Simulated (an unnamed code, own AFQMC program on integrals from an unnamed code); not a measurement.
# Se+ (doublet): AFQMC on the coupled-cluster ladder, cc-pVDZ, part 2 of 3

unnamed code, Gaussian basis, and an in-house AFQMC program on its integrals; all values are calculated; cc-pVDZ, frozen cores. The steps go on from the part before.

## (13) CCSD(T) on UHF

Contents of in.yaml:

```yaml
crystal:
  periodic: [false, false, false]
  atoms:
    - {symbol: Se, position_ang: [0.000000, 0.000000, 0.000000]}
basis:
  gaussian: {orbitals: def2-TZVPP}
total_charge: 1
magnetization: {spin_polarized: true, initial_magnetization: 1}
correlation: {method: ccsd_t, electrons: outside_noble_gas}
```

On the command line:

```bash
$ dft run in.yaml --threads 1 --pin off --events-out ev --progress --plain --max-ram 16896MiB --backend cuda --devices 0, --max-vram 18GiB
```

Log, cut to the lines that bear on the results:

```text
Functional definition: HF
  name "HF"
  cite "Fock, Z. Phys. 61, 126 (1930) doi:10.1007/BF01340294"
  parent pbe
[...]
322 factors; integrals over basis functions are off by at most 1.6e-4 eV
[...]
mean field -65293.05179061 eV, -2399.4753960850 hartree, gradient 1.5e-6 eV, S^2 1.782769; 7 other end points of the search recorded, 0 dependent functions left out
determinant -65293.05179061 eV, -2399.4753960850 hartree, with singles and doubles -65295.66815751 eV, -2399.5715457948 hartree
[...]
second order -1.78548271 eV of doubles, -0.00000000 eV of singles
cycle   1  -2.60715685 eV  change   -2.7e-3 eV  update   1.6e-3
[...]
cycle   7  -2.61966345 eV  change   -4.2e-7 eV  update   1.6e-6
perturbative correction -0.31817024 eV, -0.0116925408 hartree
WARN: the results are in doubt because among natural orbitals full CI differs from the method by +1.428 eV
Total energy: -65295.98962430 eV, -2399.5833594818 hartree
In doubt: among natural orbitals full CI differs from the method by +1.428 eV
```

Run time: 14 s. Hardware: 1 × NVIDIA H100 80GB HBM3 with 1 thread of AMD EPYC 7R13 (Zen 3), shared host.

From the report: ⟨S²⟩ of the determinant 1.783 (pure doublet: 0.75); correlation -2.9378 eV; T1 0.012; largest double amplitude 0.30. The determinant is far from a pure spin state, so its energy mixes those of several spin states (harmless only where they are near-degenerate, as at dissociation). Mind the lines of doubt at the end of the log.

## (14) CCSD(T) on UHF

Changes to in.yaml since step 13:

```diff
@@ -5,3 +5,3 @@
 basis:
-  gaussian: {orbitals: def2-TZVPP}
+  gaussian: {orbitals: "def2-QZVPP.json"}
 total_charge: 1
```

Same command.

Log, cut to the lines that bear on the results:

```text
Functional definition: HF
  name "HF"
  cite "Fock, Z. Phys. 61, 126 (1930) doi:10.1007/BF01340294"
  parent pbe
[...]
593 factors; integrals over basis functions are off by at most 1.6e-4 eV
[...]
mean field -65294.35204715 eV, -2399.5231796312 hartree, gradient 5.1e-6 eV, S^2 1.783370; 10 other end points of the search recorded, 0 dependent functions left out
determinant -65294.35204715 eV, -2399.5231796312 hartree, with singles and doubles -65297.14112698 eV, -2399.6256764247 hartree
[...]
second order -1.96793813 eV of doubles, -0.00000000 eV of singles
cycle   1  -2.73579424 eV  change   -2.3e-1 eV  update   1.8e-2
[...]
cycle  12  -2.74075862 eV  change    3.5e-6 eV  update   1.0e-6
perturbative correction -0.31179996 eV, -0.0114584372 hartree
WARN: the results are in doubt because among natural orbitals full CI differs from the method by +1.396 eV
Total energy: -65297.40460572 eV, -2399.6353590898 hartree
In doubt: among natural orbitals full CI differs from the method by +1.396 eV
```

Wall time 19 s (1 × NVIDIA H100 80GB HBM3 with 1 thread of AMD EPYC 7R13 (Zen 3), shared host).

From the report: ⟨S²⟩ of the determinant 1.783 (pure doublet: 0.75); correlation -3.0526 eV; T1 0.013; largest double amplitude 0.28. The determinant is far from a pure spin state, so its energy mixes those of several spin states (harmless only where they are near-degenerate, as at dissociation). Mind the lines of doubt at the end of the log.

## (15) PBE (unrestricted)

Contents of in.yaml:

```yaml
crystal:
  periodic: [false, false, false]
  atoms:
    - {symbol: Se, position_ang: [0.000000, 0.000000, 0.000000]}
basis:
  gaussian: {orbitals: def2-TZVP}
total_charge: 1
magnetization: {spin_polarized: true, initial_magnetization: 1}
hamiltonian: {xc: {name: PBE}}
output: {orbitals: {seedname: orbitals}}
```

On the command line:

```bash
$ dft run in.yaml --threads 1 --pin off --events-out ev --progress --plain --max-ram 5632MiB --backend cpu
```

Log, cut to the lines that bear on the results:

```text
Functional definition: PBE
  name "PBE"
  cite "Perdew, Burke & Ernzerhof, Phys. Rev. Lett. 77, 3865 (1996) doi:10.1103/PhysRevLett.77.3865"
  parent pbe
[...]
387 factors; their error is unknown
[...]
mean field -65327.43525201 eV, -2400.7389649855 hartree, gradient 2.6e-5 eV, S^2 1.756308; 4 other end points of the search recorded, 0 dependent functions left out
reference -65327.43527793 eV, -2400.7389659379 hartree; 17, 16 occupied and 31, 32 virtual orbitals, 387 factors
Total energy: -65327.43527793 eV, -2400.7389659379 hartree
```

Run time: 1.6 s. Hardware: 1 thread of AMD EPYC 7R13 (Zen 3), shared host.

From the report: ⟨S²⟩ of the determinant 1.756 (pure doublet: 0.75). The determinant is far from a pure spin state, so its energy mixes those of several spin states (harmless only where they are near-degenerate, as at dissociation).

## (16) r2SCAN (unrestricted)

Changes to in.yaml since step 15:

```diff
@@ -8,3 +8,2 @@
 magnetization: {spin_polarized: true, initial_magnetization: 1}
-hamiltonian: {xc: {name: PBE}}
-output: {orbitals: {seedname: orbitals}}
+hamiltonian: {xc: {name: r2SCAN}}
```

The command is unchanged.

Log, cut to the lines that bear on the results:

```text
Functional definition: r2SCAN
  name "r2SCAN"
  cite "Furness, Kaplan, Ning, Perdew & Sun, J. Phys. Chem. Lett. 11, 8208 (2020) doi:10.1021/acs.jpclett.0c02405"
  cite "Furness, Kaplan, Ning, Perdew & Sun, J. Phys. Chem. Lett. 11, 9248 (2020) doi:10.1021/acs.jpclett.0c03077"
  parent r2scan
[...]
387 factors; their error is unknown
[...]
mean field -65336.95815853 eV, -2401.0889253452 hartree, gradient 1.7e-5 eV, S^2 1.764460; 4 other end points of the search recorded, 0 dependent functions left out
reference -65336.95816792 eV, -2401.0889256901 hartree; 17, 16 occupied and 31, 32 virtual orbitals, 387 factors
Total energy: -65336.95816792 eV, -2401.0889256901 hartree
```

It took 3.9 s on 1 thread of AMD EPYC 7R13 (Zen 3), shared host.

From the report: ⟨S²⟩ of the determinant 1.764 (pure doublet: 0.75). The determinant is far from a pure spin state, so its energy mixes those of several spin states (harmless only where they are near-degenerate, as at dissociation).

## (17) PBE0 (unrestricted)

Changes to in.yaml since step 16:

```diff
@@ -8,2 +8,3 @@
 magnetization: {spin_polarized: true, initial_magnetization: 1}
-hamiltonian: {xc: {name: r2SCAN}}
+hamiltonian: {xc: {name: PBE0}}
+output: {orbitals: {seedname: orbitals}}
```

The command is unchanged.

Log, cut to the lines that bear on the results:

```text
Functional definition: PBE0
  name "PBE0"
  cite "Adamo & Barone, J. Chem. Phys. 110, 6158 (1999) doi:10.1063/1.478522"
  cite "Perdew, Burke & Ernzerhof, Phys. Rev. Lett. 77, 3865 (1996) doi:10.1103/PhysRevLett.77.3865"
  parent pbe
[...]
322 factors; integrals over basis functions are off by at most 1.6e-4 eV
[...]
mean field -65329.59696201 eV, -2400.8184063625 hartree, gradient 3.7e-5 eV, S^2 1.760430; 4 other end points of the search recorded, 0 dependent functions left out
reference -65329.59698214 eV, -2400.8184071023 hartree; 17, 16 occupied and 31, 32 virtual orbitals, 322 factors
Total energy: -65329.59698214 eV, -2400.8184071023 hartree
```

Run time: 1.6 s. Hardware: 1 thread of AMD EPYC 7R13 (Zen 3), shared host.

From the report: ⟨S²⟩ of the determinant 1.760 (pure doublet: 0.75). The determinant is far from a pure spin state, so its energy mixes those of several spin states (harmless only where they are near-degenerate, as at dissociation).

## (18) B3LYP (unrestricted)

Changes to in.yaml since step 17:

```diff
@@ -8,3 +8,2 @@
 magnetization: {spin_polarized: true, initial_magnetization: 1}
-hamiltonian: {xc: {name: PBE0}}
-output: {orbitals: {seedname: orbitals}}
+hamiltonian: {xc: {name: B3LYP}}
```

Launched as before.

Log, cut to the lines that bear on the results:

```text
Functional definition: B3LYP
  name "B3LYP"
  cite "Stephens, Devlin, Chabalowski & Frisch, J. Phys. Chem. 98, 11623 (1994) doi:10.1021/j100096a001"
  cite "Becke, Phys. Rev. A 38, 3098 (1988) doi:10.1103/PhysRevA.38.3098"
  cite "Lee, Yang & Parr, Phys. Rev. B 37, 785 (1988) doi:10.1103/PhysRevB.37.785"
  cite "Vosko, Wilk & Nusair, Can. J. Phys. 58, 1200 (1980) doi:10.1139/p80-159"
[...]
322 factors; integrals over basis functions are off by at most 1.6e-4 eV
[...]
mean field -65338.30077153 eV, -2401.1382654628 hartree, gradient 2.3e-5 eV, S^2 1.757153; 5 other end points of the search recorded, 0 dependent functions left out
reference -65338.30092015 eV, -2401.1382709246 hartree; 17, 16 occupied and 31, 32 virtual orbitals, 322 factors
Total energy: -65338.30092015 eV, -2401.1382709246 hartree
```

It took 1.8 s on 1 thread of AMD EPYC 7R13 (Zen 3), shared host.

From the report: ⟨S²⟩ of the determinant 1.757 (pure doublet: 0.75). The determinant is far from a pure spin state, so its energy mixes those of several spin states (harmless only where they are near-degenerate, as at dissociation).

## (19) wB97M-V (unrestricted)

Changes to in.yaml since step 18:

```diff
@@ -8,2 +8,3 @@
 magnetization: {spin_polarized: true, initial_magnetization: 1}
-hamiltonian: {xc: {name: B3LYP}}
+hamiltonian: {xc: {name: wB97M-V}}
+output: {orbitals: {seedname: orbitals}}
```

Same command.

Log, cut to the lines that bear on the results:

```text
Functional definition: wB97M-V
  name "wB97M-V"
  cite "Mardirossian & Head-Gordon, J. Chem. Phys. 144, 214110 (2016) doi:10.1063/1.4952647"
  cite "Becke, J. Chem. Phys. 107, 8554 (1997) doi:10.1063/1.475007"
  cite "Vydrov & Van Voorhis, J. Chem. Phys. 133, 244103 (2010) doi:10.1063/1.3521275"
  # Of w^i u^j: cxij and so on, Table III.
[...]
  gx(w, u) = 1 - cx + cx01*u + cx10*w
[...]
322 factors; integrals over basis functions are off by at most 1.6e-4 eV
60 factors; integrals over basis functions are off by at most 1.0e-4 eV
[...]
mean field -65333.79199521 eV, -2400.9725709892 hartree, gradient 5.1e-6 eV, S^2 1.757002; 3 other end points of the search recorded, 0 dependent functions left out
reference -65333.79202211 eV, -2400.9725719779 hartree; 17, 16 occupied and 31, 32 virtual orbitals, 322 factors
Total energy: -65333.79202211 eV, -2400.9725719779 hartree
```

It took 4 s on 1 thread of AMD EPYC 7R13 (Zen 3), shared host.

From the report: ⟨S²⟩ of the determinant 1.757 (pure doublet: 0.75). The determinant is far from a pure spin state, so its energy mixes those of several spin states (harmless only where they are near-degenerate, as at dissociation).

## (20) B2PLYP (unrestricted)

Changes to in.yaml since step 19:

```diff
@@ -8,3 +8,3 @@
 magnetization: {spin_polarized: true, initial_magnetization: 1}
-hamiltonian: {xc: {name: wB97M-V}}
-output: {orbitals: {seedname: orbitals}}
+hamiltonian: {xc: {name: B2PLYP}}
+correlation: {electrons: outside_noble_gas}
```

Launched as before.

Log, cut to the lines that bear on the results:

```text
Functional definition: B2PLYP
  name "B2PLYP"
  cite "Grimme, J. Chem. Phys. 124, 034108 (2006) doi:10.1063/1.2148954"
  cite "Becke, Phys. Rev. A 38, 3098 (1988) doi:10.1103/PhysRevA.38.3098"
  cite "Lee, Yang & Parr, Phys. Rev. B 37, 785 (1988) doi:10.1103/PhysRevB.37.785"
[...]
322 factors; integrals over basis functions are off by at most 1.6e-4 eV
[...]
mean field -65325.58993923 eV, -2400.6711509913 hartree, gradient 2.7e-7 eV, S^2 1.764739; 3 other end points of the search recorded, 0 dependent functions left out
14 core orbitals not correlated: weight in the atoms' cores, before any rotation towards them, 1.000 or more for the frozen orbitals, at most 0.000 for the correlated occupied ones
reference -65325.59003454 eV, -2400.6711544942 hartree; 3, 2 occupied and 31, 32 virtual orbitals, 322 factors
second order -2.26462181 eV of doubles, -0.00000000 eV of singles
Total energy: -65326.20148243 eV, -2400.6936247896 hartree
```

Run time: 1.2 s. Hardware: 1 thread of AMD EPYC 7R13 (Zen 3), shared host.

From the report: ⟨S²⟩ of the determinant 1.765 (pure doublet: 0.75). The determinant is far from a pure spin state, so its energy mixes those of several spin states (harmless only where they are near-degenerate, as at dissociation).

## (21) Phaseless AFQMC, CISD trial on UHF

It reads the integrals that the CCSD(T) run on this determinant wrote.

On the command line:

```bash
$ afqmc ham --method phaseless --trial cisd --walkers 4000 --populations 20 --least-time 60 --time-step 0.005 --steps-per-block 50 --equilibration-blocks 28 --max-blocks 4000 --target-error 0.00014 --factor-cut 1e-05 --start spin_pure --seed 9591 --release-times 0.24,0.51,0.99,1.62,2.4 --release-step 0.03 --release-every 3 --taylor-order 6
```

Log:

```text
orbitals 13  electrons 3 2  factors 69 of 193
reference energy -2399.44310528 Eh
CCSD correlation -0.08107811 Eh in 12 cycles, weight of the determinant in the CISD state 0.7314
energy of the start -2399.519252 Eh
 block  time / (1/Eh)  mean weight  energy / Eh
     1     0.250  0.9992  -2399.504810
     2     0.500  0.9996  -2399.496267
     3     0.750  0.9997  -2399.491466
     4     1.000  0.9998  -2399.488550
     5     1.250  0.9999  -2399.486482
     6     1.500  1.0000  -2399.484552
     7     1.750  0.9999  -2399.483582
     8     2.000  1.0000  -2399.482367
     9     2.250  1.0000  -2399.482417
    10     2.500  1.0001  -2399.482691
    11     2.750  0.9998  -2399.481538
    13     3.250  0.9998  -2399.482469
    15     3.750  1.0001  -2399.482022
    17     4.250  0.9999  -2399.482104
    19     4.750  1.0000  -2399.482027
    21     5.250  1.0000  -2399.482062
    23     5.750  0.9998  -2399.483038
    25     6.250  0.9998  -2399.483912
    27     6.750  1.0001  -2399.482865
    29     7.250  0.9999  -2399.483051
    31     7.750  1.0001  -2399.484866
    33     8.250  0.9999  -2399.483391
    35     8.750  1.0002  -2399.483860
    37     9.250  1.0001  -2399.483858
    39     9.750  0.9999  -2399.483254
    41    10.250  1.0002  -2399.484834
    43    10.750  1.0001  -2399.484036
    45    11.250  1.0001  -2399.484281
    47    11.750  1.0001  -2399.483961
    49    12.250  1.0002  -2399.484936
    51    12.750  0.9998  -2399.485631
    53    13.250  0.9999  -2399.484270
    55    13.750  1.0001  -2399.484790
    57    14.250  1.0001  -2399.483667
    59    14.750  1.0000  -2399.484762
    61    15.250  0.9999  -2399.485403
    63    15.750  0.9999  -2399.484425
    65    16.250  0.9996  -2399.483748
    67    16.750  1.0001  -2399.484193
    69    17.250  1.0003  -2399.484245
    71    17.750  1.0002  -2399.484006
    73    18.250  1.0001  -2399.485036
    75    18.750  1.0002  -2399.485281
    77    19.250  1.0002  -2399.485731
    79    19.750  1.0001  -2399.485370
    81    20.250  0.9997  -2399.485116
    83    20.750  1.0004  -2399.484801
    85    21.250  1.0001  -2399.484851
    87    21.750  0.9998  -2399.484435
    89    22.250  0.9998  -2399.485324
    91    22.750  1.0000  -2399.484581
    93    23.250  1.0000  -2399.483913
    95    23.750  0.9999  -2399.483311
    97    24.250  0.9999  -2399.484747
error from the spread of 20 populations
released: time / (1/Eh)  energy / Eh  error  mean overlap
  0.24  -2399.483987  0.000242  1.0018
  0.51  -2399.485184  0.001690  1.0012
  0.99  -2399.483001  0.000131  1.0009
  1.62  -2399.483270  0.000160  1.0005
  2.40  -2399.486882  0.004137  0.9972
energy -2399.484376 +/- 0.000133 Eh
```

Energy -65293.2961 ± 0.0036 eV. Caveats: constraint bias not in the error; large difference.

[end of part 2 of 3]
